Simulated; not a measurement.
# Co3W: one candidate structure, part 2 of 3

Where does Co3W go from the start given, structure reported for this formula (P6_3/mmc, No. 194)?

DFT r2SCAN, scalar-relativistic, plane waves, PAW. Earlier steps stand in the parts before.

## 3. A loose first relaxation

Contents of input.yaml:

```yaml
crystal:
  lattice:
    - [5.1199999708, 0.0, 0.0]
    - [-2.5599999854, 4.4340500421, 0.0]
    - [0.0, 0.0, 4.12]
  atoms:
    - { symbol: Co, position: [0.833, 0.666, 0.25], spin: 0.92 }
    - { symbol: Co, position: [0.167, 0.833, 0.75], spin: 0.92 }
    - { symbol: Co, position: [0.334, 0.167, 0.25], spin: 0.92 }
    - { symbol: Co, position: [0.167, 0.334, 0.75], spin: 0.92 }
    - { symbol: Co, position: [0.833, 0.167, 0.25], spin: 0.92 }
    - { symbol: Co, position: [0.666, 0.833, 0.75], spin: 0.92 }
    - { symbol: W, position: [0.3333333333, 0.6666666667, 0.25], spin: -0.29 }
    - { symbol: W, position: [0.6666666667, 0.3333333333, 0.75], spin: -0.29 }
basis:
  ecutwfc: 500
kpoints:
  mp_grid: { grid: [6, 6, 4] }
hamiltonian:
  xc: r2scan
scf:
  occupations: { method: gaussian, width: 0.1 }
  lower_state_search: "off"
output:
  forces: true
  stress: true
  eigenvalues: true
  populations: true
magnetization:
  spin_polarized: true
relax:
  adjacent_minimum: "off"
  f_tol: 0.04
  max_steps: 70
  cell: { stress_tol: 0.4 }
```

Run with:

```bash
> dft run input.yaml --threads 4 --pin off --max-ram 10240MiB --backend cpu --events-out ev --progress --plain --runs-dir out
```

The program printed:

```text
Warning: RAYON_NUM_THREADS=4 ignored (pool sized by the plan → 4); use --threads N
Engine: dft, x86_64-unknown-linux-gnu
Pseudopotentials: kind: paw
Pseudopotential: Co, paw, valence charge 17, recommended cutoff 500 eV (meta_gga), Co.paw
Pseudopotential: W, paw, valence charge 14, recommended cutoff 500 eV (meta_gga), W.paw
Functional definition: r2SCAN
  parameter k0 = 0.174
  parameter k1 = 0.065
  parameter a1 = 4.9479
  exchange = r2scan_x(k0 = k0, k1 = k1, a1 = a1)
  correlation = r2scan_c
Crystal: 8 atoms, lattice volume = 93.534 Å³
Basis set: ecut = 500 eV, 2355 PW (Γ), exchange–correlation on 160×160×128 points (64 copies of the dense FFT grid, shifted against one another)
Bands: 82, of which v1, the nominal top of the filled ones, is band 65 counted from 1 (64 counted from 0)
Symmetry: 24 space group operations
Space group: P63/mmc (ITA 194), of the structure as read, at distance tolerance 4.5e-5 Å
Magnetic group: BNS 194.263 (UNI 1493), of the structure as read, at distance tolerance 4.5e-5 Å
k-points: 21 of 144
Non-local potential: Co, projectors of the file, l = 0: 3, l = 1: 2, l = 2: 3, l = 3: 1
Non-local potential: W, projectors of the file, l = 0: 3, l = 1: 2, l = 2: 2, l = 3: 1
PAW form: soft (Blöchl's): semilocal exchange-correlation on the pseudo side does not see the compensation charge
PAW frozen core: Co, regenerated for the run's functional (the file was generated under x = pbe(κ = 0.804, μ = 0.2195149727645171), c = pbe(β = 0.06672455060314922))
PAW frozen core: W, regenerated for the run's functional (the file was generated under x = pbe(κ = 0.804, μ = 0.2195149727645171), c = pbe(β = 0.06672455060314922))
PAW one-centre angular grid: Co, 590 points (default); XC on 160 Gauss nodes
PAW one-centre angular grid: W, 590 points (default); XC on 160 Gauss nodes
Initial density: superposition of atomic densities (chi_scale 0.1, normalization cell)
Starting moments: Σ|m| = 6.1 μB on 8 of 8 sites
Initial wavefunctions: pseudopotential atomic-orbital guess
Functional: x = r2scan, c = r2scan; τ floored in thin density (d = 2e-4 eV/Å³)
SCF iter   1: F=-51569.371440 eV  HF=-51584.441683 eV  |F-HF|=1.51e1  |Δ(HF+E_count)|=         —  Δρ=7.86e-2 (↑4.20e-2 ↓7.86e-2)  dr2=1.82e1  dr2_τ=2.51e-1  dr2_m=8.14e-1  M=2.313 μB ∫|m|=4.152 μB  β_m=0.30  ethr=3.10e-3  ⟨swp⟩=5.5  Hψ=10694  notcnv=0  defer=27
preconditioner: auto → Kerker (q_TF=auto, 2.882 Å⁻¹)  [metal: Δε(μ)=0.064 eV  Ē_g=6.695 eV  σ=0.100 eV  W_gap=0.35  n_scr=32 (ndim 8)  ℏωp=31.2 eV  f_vac=0.000  D(μ)=4.24/eV (n_scr^D=32)]
spin=Collinear: Kerker preconditioning applied to the charge; magnetization (m = ρ↑ − ρ↓) channel mixes plain (no charge-response kernel on spin).
SCF iter   2: F=-51581.498455 eV  HF=-51583.086463 eV  |F-HF|=1.59e0  |Δ(HF+E_count)|=    1.36e0  Δρ=4.17e-2 (↑4.17e-2 ↓2.91e-2)  dr2=2.78e0  dr2_τ=9.55e-2  dr2_m=2.43e-1  M=2.566 μB ∫|m|=4.462 μB  β_m=0.30  ethr=3.10e-3  ⟨swp⟩=2.5  Hψ=5599  notcnv=0  defer=351  κ⁻¹=1.0e0(r=1)
SCF iter   3: F=-51581.803067 eV  HF=-51582.905951 eV  |F-HF|=1.10e0  |Δ(HF+E_count)|=   1.81e-1  Δρ=2.30e-2 (↑2.04e-2 ↓2.30e-2)  dr2=1.78e0  dr2_τ=2.28e-2  dr2_m=1.38e-1  M=2.477 μB ∫|m|=4.458 μB  β_m=0.30  ethr=2.14e-3  ⟨swp⟩=2.1  Hψ=4660  notcnv=0  defer=351  κ⁻¹=3.1e-2(r=2)
SCF iter   4: F=-51582.607225 eV  HF=-51582.766995 eV  |F-HF|=1.60e-1  |Δ(HF+E_count)|=   1.39e-1  Δρ=1.13e-2 (↑1.13e-2 ↓1.02e-2)  dr2=3.54e-1  dr2_τ=3.59e-2  dr2_m=2.44e-2  M=2.804 μB ∫|m|=4.740 μB  β_m=0.30  ethr=1.37e-3  ⟨swp⟩=2.3  Hψ=5708  notcnv=0  defer=360  κ⁻¹=5.2e-5(r=3)
SCF iter   5: F=-51581.731394 eV  HF=-51582.951932 eV  |F-HF|=1.22e0  |Δ(HF+E_count)|=   1.85e-1  Δρ=2.21e-2 (↑1.49e-2 ↓2.21e-2)  dr2=1.44e0  dr2_τ=2.02e-2  dr2_m=2.99e-2  M=2.534 μB ∫|m|=4.632 μB  β_m=1.20  ethr=2.72e-4  ⟨swp⟩=2.1  Hψ=6206  notcnv=0  defer=363
Mixer restart at iter 5: flushing history
spin-set hold released at iteration 5 (site moments contracting): the magnetisation degrees of freedom join the quasi-Newton model from the next iteration; the mixer history was flushed
SCF iter   6: F=-51582.790854 eV  HF=-51582.889538 eV  |F-HF|=9.87e-2  |Δ(HF+E_count)|=   6.24e-2  Δρ=1.45e-2 (↑3.38e-3 ↓1.45e-2)  dr2=1.29e-1  dr2_τ=9.57e-3  dr2_m=3.86e-2  M=2.716 μB ∫|m|=4.968 μB  β_m=1.20  ethr=2.72e-4  ⟨swp⟩=2.1  Hψ=5369  notcnv=0  defer=363  κ⁻¹=1.0e0(r=1)
SCF iter   7: F=-51582.860351 eV  HF=-51582.878181 eV  |F-HF|=1.78e-2  |Δ(HF+E_count)|=   1.14e-2  Δρ=4.02e-3 (↑4.02e-3 ↓3.91e-3)  dr2=5.79e-2  dr2_τ=4.22e-4  dr2_m=4.94e-3  M=2.794 μB ∫|m|=5.077 μB  β_m=1.20  ethr=9.91e-5  ⟨swp⟩=2.0  Hψ=4947  notcnv=0  defer=363  κ⁻¹=6.6e-3(r=2)
SCF iter   8: F=-51582.918167 eV  HF=-51582.890710 eV  |F-HF|=2.75e-2  |Δ(HF+E_count)|=   1.25e-2  Δρ=2.61e-3 (↑1.65e-3 ↓2.61e-3)  dr2=4.52e-3  dr2_τ=1.23e-4  dr2_m=2.65e-3  M=3.156 μB ∫|m|=5.417 μB  β_m=1.20  ethr=4.45e-5  ⟨swp⟩=2.0  Hψ=4783  notcnv=0  defer=363  κ⁻¹=1.1e-3(r=3)
SCF iter   9: F=-51582.928396 eV  HF=-51582.906340 eV  |F-HF|=2.21e-2  |Δ(HF+E_count)|=   1.56e-2  Δρ=3.07e-3 (↑2.15e-3 ↓3.07e-3)  dr2=4.28e-3  dr2_τ=8.70e-5  dr2_m=4.93e-3  M=3.309 μB ∫|m|=5.546 μB  β_m=1.20  ethr=3.47e-6  ⟨swp⟩=2.0  Hψ=4348  notcnv=0  defer=363  κ⁻¹=3.1e-4(r=4)
SCF iter  10: F=-51582.923560 eV  HF=-51582.900496 eV  |F-HF|=2.31e-2  |Δ(HF+E_count)|=   5.84e-3  Δρ=3.09e-3 (↑2.15e-3 ↓3.09e-3)  dr2=4.43e-3  dr2_τ=9.73e-5  dr2_m=4.86e-3  M=3.243 μB ∫|m|=5.475 μB  β_m=1.20  ethr=3.29e-6  ⟨swp⟩=1.6  Hψ=3395  notcnv=0  defer=363  κ⁻¹=2.9e-6(r=5)
SCF iter  11: F=-51582.958046 eV  HF=-51582.949855 eV  |F-HF|=8.19e-3  |Δ(HF+E_count)|=   4.94e-2  Δρ=5.05e-3 (↑3.34e-3 ↓5.05e-3)  dr2=2.42e-3  dr2_τ=1.95e-4  dr2_m=1.49e-2  M=3.794 μB ∫|m|=6.269 μB  β_m=1.20  ethr=3.29e-6  ⟨swp⟩=3.0  Hψ=7130  notcnv=0  defer=363  κ⁻¹=1.3e-6(r=6)
SCF iter  12: F=-51582.958673 eV  HF=-51582.953546 eV  |F-HF|=5.13e-3  |Δ(HF+E_count)|=   3.69e-3  Δρ=1.94e-3 (↑1.01e-3 ↓1.94e-3)  dr2=9.15e-4  dr2_τ=4.60e-5  dr2_m=1.74e-3  M=3.750 μB ∫|m|=6.196 μB  β_m=1.20  ethr=1.86e-6  ⟨swp⟩=2.3  Hψ=5543  notcnv=0  defer=361  κ⁻¹=5.5e-7(r=7)
SCF iter  13: F=-51582.959704 eV  HF=-51582.958849 eV  |F-HF|=8.55e-4  |Δ(HF+E_count)|=   5.30e-3  Δρ=1.28e-3 (↑1.22e-3 ↓1.28e-3)  dr2=1.11e-4  dr2_τ=1.24e-5  dr2_m=1.32e-3  M=3.747 μB ∫|m|=6.248 μB  β_m=1.20  ethr=7.04e-7  ⟨swp⟩=2.0  Hψ=5962  notcnv=0  defer=361  κ⁻¹=4.2e-7(r=8)
SCF iter  14: F=-51582.960319 eV  HF=-51582.960059 eV  |F-HF|=2.60e-4  |Δ(HF+E_count)|=   1.21e-3  Δρ=3.12e-4 (↑3.12e-4 ↓2.00e-4)  dr2=4.77e-5  dr2_τ=9.79e-7  dr2_m=4.51e-5  M=3.783 μB ∫|m|=6.328 μB  β_m=1.20  ethr=8.55e-8  ⟨swp⟩=2.5  Hψ=5878  notcnv=0  defer=361  κ⁻¹=4.0e-6(r=8)
SCF iter  15: F=-51582.960476 eV  HF=-51582.960448 eV  |F-HF|=2.73e-5  |Δ(HF+E_count)|=   3.89e-4  Δρ=7.10e-5 (↑7.10e-5 ↓6.03e-5)  dr2=7.33e-6  dr2_τ=2.19e-7  dr2_m=8.15e-7  M=3.800 μB ∫|m|=6.382 μB  β_m=1.20  ethr=3.67e-8  ⟨swp⟩=2.4  Hψ=5876  notcnv=0  defer=361  κ⁻¹=1.2e-5(r=8)
SCF iter  16: F=-51582.960474 eV  HF=-51582.960450 eV  |F-HF|=2.38e-5  |Δ(HF+E_count)|=   1.84e-6  Δρ=1.50e-4 (↑1.50e-4 ↓1.10e-4)  dr2=2.81e-6  dr2_τ=2.69e-7  dr2_m=1.29e-5  M=3.806 μB ∫|m|=6.402 μB  β_m=1.20  ethr=5.64e-9  ⟨swp⟩=2.7  Hψ=5917  notcnv=0  defer=361  κ⁻¹=1.2e-5(r=8)
SCF iter  17: F=-51582.960485 eV  HF=-51582.960478 eV  |F-HF|=7.10e-6  |Δ(HF+E_count)|=   2.78e-5  Δρ=7.44e-5 (↑2.25e-5 ↓7.44e-5)  dr2=3.16e-6  dr2_τ=8.05e-8  dr2_m=1.27e-6  M=3.802 μB ∫|m|=6.395 μB  β_m=1.20  ethr=2.16e-9  ⟨swp⟩=2.0  Hψ=5825  notcnv=0  defer=361  κ⁻¹=6.5e-6(r=8)
SCF iter  18: F=-51582.960488 eV  HF=-51582.960487 eV  |F-HF|=1.53e-6  |Δ(HF+E_count)|=   8.84e-6  Δρ=2.47e-5 (↑2.11e-5 ↓2.47e-5)  dr2=4.02e-7  dr2_τ=1.66e-8  dr2_m=2.88e-7  M=3.800 μB ∫|m|=6.392 μB  β_m=1.20  ethr=2.16e-9  ⟨swp⟩=2.0  Hψ=5798  notcnv=0  defer=361  κ⁻¹=1.5e-6(r=8)
SCF iter  19: F=-51582.960489 eV  HF=-51582.960488 eV  |F-HF|=4.38e-7  |Δ(HF+E_count)|=   1.62e-6  Δρ=1.41e-5 (↑1.41e-5 ↓1.41e-5)  dr2=9.46e-8  dr2_τ=4.47e-9  dr2_m=1.24e-7  M=3.799 μB ∫|m|=6.392 μB  β_m=1.20  ethr=7.69e-11  ⟨swp⟩=9.6  Hψ=15830  notcnv=0  κ⁻¹=2.9e-6(r=8)
SCF iter  20: F=-51582.960489 eV  HF=-51582.960489 eV  |F-HF|=2.24e-7  |Δ(HF+E_count)|=   2.63e-7  Δρ=8.38e-6 (↑4.18e-6 ↓8.38e-6)  dr2=3.29e-8  dr2_τ=1.16e-9  dr2_m=2.07e-8  M=3.799 μB ∫|m|=6.393 μB  β_m=1.20  ethr=7.27e-11  ⟨swp⟩=4.5  Hψ=11469  notcnv=0  κ⁻¹=1.1e-6(r=8)
SCF iter  21: F=-51582.960489 eV  HF=-51582.960489 eV  |F-HF|=1.47e-7  |Δ(HF+E_count)|=   1.22e-7  Δρ=5.25e-6 (↑3.67e-6 ↓5.25e-6)  dr2=1.33e-8  dr2_τ=3.96e-10  dr2_m=1.14e-8  M=3.799 μB ∫|m|=6.392 μB  β_m=1.20  ethr=2.53e-11  ⟨swp⟩=4.0  Hψ=10095  notcnv=0  κ⁻¹=1.9e-6(r=8)
SCF iter  22: F=-51582.960489 eV  HF=-51582.960489 eV  |F-HF|=1.64e-8  |Δ(HF+E_count)|=   1.96e-7  Δρ=1.36e-6 (↑9.93e-7 ↓1.36e-6)  dr2=2.34e-9  dr2_τ=3.44e-11  dr2_m=4.10e-10  M=3.799 μB ∫|m|=6.392 μB  ethr=1.02e-11  ⟨swp⟩=4.1  Hψ=10043  notcnv=0
SCF 1 converged in 22 iterations: F = -51582.960489 eV  dr2 = 2.34e-9
relax step   1: F+E_penalty+E_count = -51582.96048906 eV  Δ(F+E_penalty+E_count) = +0.000e0 eV  max|allowed force component| = 5.933e-1 eV/Å  Δτ_max = 0.0000 Å  P = -6.337 GPa  Ω = 93.534 Å³  (22 SCF iters, dr2 threshold 1.00e-7 eV, accepted)
[... 19 lines left out ...]
relax step   2: F+E_penalty+E_count = -51583.06914627 eV  Δ(F+E_penalty+E_count) = -1.087e-1 eV  max|allowed force component| = 3.566e-1 eV/Å  Δτ_max = 0.0169 Å  P = -0.916 GPa  Ω = 91.459 Å³  energy of the carried Pulay correction = +1.540e-3 eV  (10 SCF iters, dr2 threshold 8.00e-7 eV, accepted)
[... 18 lines left out ...]
relax step   3: F+E_penalty+E_count = -51583.09284163 eV  Δ(F+E_penalty+E_count) = -2.370e-2 eV  max|allowed force component| = 6.269e-3 eV/Å  Δτ_max = 0.0210 Å  P = -0.140 GPa  Ω = 90.921 Å³  energy of the carried Pulay correction = +1.946e-3 eV  (13 SCF iters, dr2 threshold 8.00e-7 eV, accepted)
[... 14 lines left out ...]
relax step   4: F+E_penalty+E_count = -51583.09307083 eV  Δ(F+E_penalty+E_count) = -2.292e-4 eV  max|allowed force component| = 9.828e-4 eV/Å  Δτ_max = 0.0000 Å  P = -0.028 GPa  Ω = 90.872 Å³  energy of the carried Pulay correction = +1.982e-3 eV  (9 SCF iters, dr2 threshold 6.34e-7 eV, accepted)
[... 16 lines left out ...]
relax step   5: F+E_penalty+E_count = -51583.09134089 eV  Δ(F+E_penalty+E_count) = +1.730e-3 eV  max|allowed force component| = 1.150e-3 eV/Å  Δτ_max = 0.0000 Å  P = -0.055 GPa  Ω = 90.872 Å³  stress off target by 6.17e-2 GPa  SCF on the basis re-selected at this cell (its energy is not comparable with the rows above)  (10 SCF iters)
basis re-selected at this cell: Δ(F+E_penalty+E_count) = +1.730e-3 eV, ΔP = -0.027 GPa vs the last step (what re-selecting the basis moved, of the pressure what is left beyond the Pulay correction that the steps carried, after the strain that the cell walked since its last selection, with what the two solves' SCF thresholds leave and, on support functions, any second-order correction that the steps lacked; it is no measure of the basis error at this ecutwfc). The dense FFT grid was sized anew with the basis: this SCF ran on 40×40×30 points, the steps before it on 40×40×32, so part of this shift can come from that change (see relax.cell in the input reference). This SCF's stress stands 6.17e-2 GPa from its target on what of the cell is left free (relax.cell.stress_tol is 4.00e-1 GPa) and its largest allowed force component is 1.15e-3 eV/Å (relax.f_tol is 4.00e-2 eV/Å): within both
SCF converged after 10 iterations
Stability not checked: this state was not tested for a lower state beside it, because the mixer in use, unlike msr1, does not test its closes by its own steps (another_mixer; see scf.mixing.algorithm and scf.lower_state_search)
Magnetization: 3.4234 μB (66.7117 up, 63.2883 down)
Absolute magnetization: 5.7901 μB (∫|ρ↑−ρ↓|, with the PAW one-centre terms)
Spin contamination: 0.3325 ħ² per cell (⟨S²⟩ above its minimum at these occupations)
Per-site moments (μB) at R_I (Å): [(0.7559291176815809, 1.0178958693198572), (0.7559291176815806, 1.0178958693198574), (0.7559291176815812, 1.0178958693198572), (0.7559291176815813, 1.0178958693198574), (0.7559291176815812, 1.0178958693198572), (0.7559291176815811, 1.0178958693198574), (-0.23508251543787909, 1.0426031622251752), (-0.23508251543787909, 1.0426031622251755)]
Free energy (F): -51583.091341 eV
Harris-Foulkes:  -51583.091341 eV  (|F-HF|=1.15e-9)
Internal energy: -51583.060479 eV  (E = F + TS)
E sigma→0 (E₀):  -51583.075910 eV
Entropy (-TS):   -0.030862 eV (-3.858 meV/atom)
Fermi energy:    21.270585 eV
--- Per-component energies (eV) ---
  E_band       = -1564.108468
  E_kinetic    = 3648.586228
  E_local      = -18380.434896  (includes V_loc(G=0)·N_el)
  E_nonlocal   = 2730.973594
  E_hartree    = 7771.341766
  E_xc         = -1451.106888
  E_vxc        = -1910.814741  (∫ρ·V_xc dr)
  E_paw        = -26327.040003  (= ΣΔE_a)
  E_vpaw       = -3311.333697  (= ΣTr[D̂ρ^β])
  E_aug_tail   = 0.000125  (compensation charges beyond the density's cutoff)
  E_vtau       = 116.222128  (kinetic-family band-sum trace: ∫τ·v_τ [+ j·A + Jᵃ·Aᵃ] dr)
  E_ewald      = -19572.433270
  E_core_change = -2.947135  (= ΣΔE_core)
  E_smearing   = -0.030862  (= −TS)
  E_closure    = 0.000000  (closes the sum)
  Σ components = -51583.091341   (vs F -51583.091341, Δ=0.00e0)
--- Forces (eV/Å), atoms counted from 1 ---
  atom   1  Co     0.00000000     0.00115043     0.00000000
  atom   2  Co    -0.00099631     0.00057522    -0.00000000
  atom   3  Co    -0.00099631    -0.00057522     0.00000000
  atom   4  Co     0.00000000    -0.00115043    -0.00000000
  atom   5  Co     0.00099631    -0.00057522     0.00000000
  atom   6  Co     0.00099631     0.00057522    -0.00000000
  atom   7  W      0.00000000     0.00000000    -0.00000000
  atom   8  W     -0.00000000    -0.00000000     0.00000000
  max |Σ_I F_I| component: 2.07e-17 eV/Å
--- Stress (GPa, compression-positive) ---
       -0.051503       0.000000       0.000000
        0.000000      -0.051503       0.000000
        0.000000       0.000000      -0.061704
  P = ⅓ Tr σ = -0.0549 GPa (-0.549 kbar)
--- Band table (eV; the first three rows and the last of 42) ---
  k-point 0 ↑: bands = ["-77.9304", "-77.8988", "-77.8988", "-77.8965", "-77.8823", "-77.8823", "-54.7975", "-54.7926", "-39.8418", "-39.8418", "-39.8338", "-39.8138", "-39.8138", "-39.8117", "-39.7718", "-39.7652", "-39.7539", "-39.7539", "-39.7000", "-39.6491", "-39.6491", "-39.6171", "-39.6025", "-39.6025", "-39.5943", "-39.5943", "-18.4204", "-18.4204", "-18.3776", "-18.3692", "-18.3692", "-18.3267", "11.4220", "15.3560", "15.8595", "15.8595", "15.8755", "15.8755", "16.0753", "16.0753", "16.2988", "16.4609", "17.1343", "18.3884", "18.5885", "18.7005", "18.7005", "18.8269", "18.8269", "18.9811", "18.9811", "19.0736", "19.1105", "19.1105", "19.2826", "19.2988", "19.2988", "19.3534", "19.3534", "19.7846", "19.8191", "19.8191", "20.6219", "20.6713", "20.8163", "21.3119", "22.0886", "22.0886", "22.3335", "22.3335", "22.6453", "22.6453", "23.2466", "23.2466", "25.1723", "25.1723", "25.8966", "26.4721", "27.0270", "27.0270", "31.4454", "32.1407"]
[... 3 lines left out ...]
--- Relaxed structure (4 steps of the walk, 4 accepted, 1 SCFs on fresh bases) ---
  F+E_penalty+E_count = -51583.09134089 eV   max|allowed force component| = 1.150e-3 eV/Å   (the final SCF, on the basis selected at the relaxed cell)
  cell:  # Å, volume = 90.8719 Å³
    - [5.054576178217937, -3.475691100439271e-33, -6.516920813323632e-34]
    - [-2.5272880891089686, 4.377391375700394, -1.3063423369846815e-18]
    - [-5.244084746872161e-34, -1.2138181520916984e-18, 4.107047096669484]
  atoms:
    - { symbol: Co, position: [0.8372678365860329, 0.6745356731720658, 0.25] }
    - { symbol: Co, position: [0.16273216341396712, 0.8372678365860328, 0.7499999999999999] }
    - { symbol: Co, position: [0.32546432682793425, 0.16273216341396712, 0.25] }
    - { symbol: Co, position: [0.16273216341396712, 0.32546432682793425, 0.7499999999999999] }
    - { symbol: Co, position: [0.8372678365860329, 0.16273216341396712, 0.25] }
    - { symbol: Co, position: [0.6745356731720656, 0.8372678365860328, 0.7499999999999999] }
    - { symbol: W, position: [0.3333333333333332, 0.6666666666666666, 0.25] }
    - { symbol: W, position: [0.6666666666666666, 0.33333333333333326, 0.7499999999999999] }
--- Löwdin populations: 8 sites ---
  site symbol       q [e]    m [muB]
     0     Co     16.7593     0.7563
     1     Co     16.7593     0.7563
     2     Co     16.7593     0.7563
     3     Co     16.7593     0.7563
     4     Co     16.7593     0.7563
     5     Co     16.7593     0.7563
     6      W     13.9335    -0.4018
     7      W     13.9335    -0.4018
  spilling = 0.012133 (of n_electrons = 130.000000)
```

Wall time 2.8 min (4 threads of AMD EPYC 7R43 (Zen 3), shared host); peak memory 0.98 GiB.

The steps of the relaxation:

| step | E - E(step 1) (eV/cell) | largest force component (eV/Å) | pressure (GPa) | volume (Å³) |
| --- | --- | --- | --- | --- |
| 1 | 0.0000 | 0.5933 | -6.34 | 93.53 |
| 2 | -0.1087 | 0.3566 | -0.92 | 91.46 |
| 3 | -0.1324 | 0.0063 | -0.14 | 90.92 |
| 4 | -0.1326 | 0.0010 | -0.03 | 90.87 |
| 5 | -0.1309 | 0.0011 | -0.05 | 90.87 |

Step 1 is the start. Step 5 repeats the geometry before it on a plane-wave basis chosen anew for that cell, so its energy need not be comparable with the rows above.

|  | before | after | change |
| --- | --- | --- | --- |
| a (Å) | 5.120 | 5.055 | -1.3 % |
| b (Å) | 5.120 | 5.055 | -1.3 % |
| c (Å) | 4.120 | 4.107 | -0.3 % |
| volume (Å³/atom) | 11.69 | 11.36 | -2.8 % |
| shortest distance (Å) | 2.534 | 2.468 | -2.6 % |
| space group (0.01 Å) | P6_3/mmc | P6_3/mmc | same |

The run keeps the 24 symmetry operations of the start, so it could not have lowered the symmetry.

Per atom:

| atom | moment in the atom's sphere (μB) | Löwdin electrons |
| --- | --- | --- |
| Co1 | 0.76 | 16.76 |
| Co2 | 0.76 | 16.76 |
| Co3 | 0.76 | 16.76 |
| Co4 | 0.76 | 16.76 |
| Co5 | 0.76 | 16.76 |
| Co6 | 0.76 | 16.76 |
| W7 | -0.24 | 13.93 |
| W8 | -0.24 | 13.93 |

The Löwdin counts miss 1.58 of the 130 electrons, which the atomic orbitals do not span, so they are no charges.

[end of part 2 of 3]
